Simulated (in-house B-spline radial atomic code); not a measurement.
**Po¹⁰⁺: binding energies from hole states**

Aim: the cost of two holes at once in Po¹⁰⁺, against the sum of the two single holes.

Method: Dirac-Hartree-Fock, average of configuration, Fermi nucleus, basis-set limit. Code: in-house B-spline radial atomic code version 1.

**1. What is computed**

```
element       : polonium (Z = 84)
charge        : +10
electrons     : 74
configuration : [Xe] 4f14 5d6
Hamiltonian   : Dirac-Coulomb
nucleus       : Fermi, rms radius 5.563 fm
```

The outer shells:

[Xe] 4f14 5d6
```
[Xe] core
4f [↑↓][↑↓][↑↓][↑↓][↑↓][↑↓][↑↓]
5d [↑↓][↑ ][↑ ][↑ ][↑ ]
```

The boxes draw the filling by Hund's rule, which heavy ions in jj coupling don't follow; these runs average over all states of the configuration.

Settings, as recorded:

```ini
Z = 84
electrons = 74.0
configuration = [Xe] 4f14 5d6
hamiltonian = dirac
method = hf
spin_polarised = False
nucleus = fermi
rms_radius = 5.5628
mass_number = 209
atomic_mass = 208.982430361
speed_of_light = 137.035999084
```

From the earlier run of the reference: total energy -22202.814528 hartree. Levels, eight at most:

```csv
orbital,occupation,energy (eV),<r> (bohr)
4d5/2,6,-655.65,0.4172
4f5/2,6,-364.91,0.4220
4f7/2,8,-358.72,0.4277
5s1/2,2,-350.42,0.8024
5p1/2,2,-297.99,0.8421
5p3/2,4,-267.99,0.9117
5d3/2,2.4,-192.36,1.033
5d5/2,3.6,-187.99,1.058
```

Single holes known from earlier runs (ΔSCF): 1s 93810.0 eV, 3p1/2 4039.90 eV, 4s 1172.61 eV, 4d3/2 673.50 eV, 5d 188.90 eV.

**2. The 4s and 5d holes**

Settings, as recorded:

```ini
Z = 84
electrons = 72.0
configuration = 1s2 2s2 2p6 3s2 3p6 3d10 4s1 4p6 4d10 4f14 5s2 5p6 5d5
hamiltonian = dirac
method = hf
spin_polarised = False
nucleus = fermi
rms_radius = 5.5628
mass_number = 209
atomic_mass = 208.982430361
speed_of_light = 137.035999084
```

**3. The 3p1/2 and 4d3/2 holes**

In configurations, a minus sign after the shell means j = l − 1/2 and a plus sign j = l + 1/2; the count of electrons follows.

Settings: those of step 2 with these lines changed.

```diff
@@ -2,3 +2,3 @@
 electrons = 72.0
-configuration = 1s2 2s2 2p6 3s2 3p6 3d10 4s1 4p6 4d10 4f14 5s2 5p6 5d5
+configuration = 1s2 2s2 2p6 3s2 3p-1 3p+4 3d10 4s2 4p6 4d-3 4d+6 4f14 5s2 5p6 5d6
 hamiltonian = dirac
```

**4. The 1s and 1s holes**

Settings: those of step 3 with these lines changed.

```diff
@@ -2,3 +2,3 @@
 electrons = 72.0
-configuration = 1s2 2s2 2p6 3s2 3p-1 3p+4 3d10 4s2 4p6 4d-3 4d+6 4f14 5s2 5p6 5d6
+configuration = 2s2 2p6 3s2 3p6 3d10 4s2 4p6 4d10 4f14 5s2 5p6 5d6
 hamiltonian = dirac
```

What does each hole state cost in eV, and how does that compare with the orbital energies or single holes?

**Answer**, as computed:

| two holes | ΔSCF (eV) | less the two single holes (eV) |
| --- | --- | --- |
| 4s and 5d | 1386.87 | 25.37 |
| 3p1/2 and 4d3/2 | 4762.42 | 49.01 |
| 1s and 1s | 189116.7 | 1496.67 |

Two holes cost more than the sum of each, because the second electron leaves a more charged ion. The excess runs from 25.4 eV (4s and 5d) to 1496.7 eV (1s and 1s); it tends to be largest where both holes are compact. Two partly filled shells share a symmetry and can mix in the average, which may lower the energy, in these hole states: 3p1/2 and 4d3/2; 4d3/2. Values are for the free ion, measured from the vacuum level.

Timing: 9 timed runs behind this needed 1 to 1.3 s of wall time each (median 1 s), on one thread (processor not recorded).
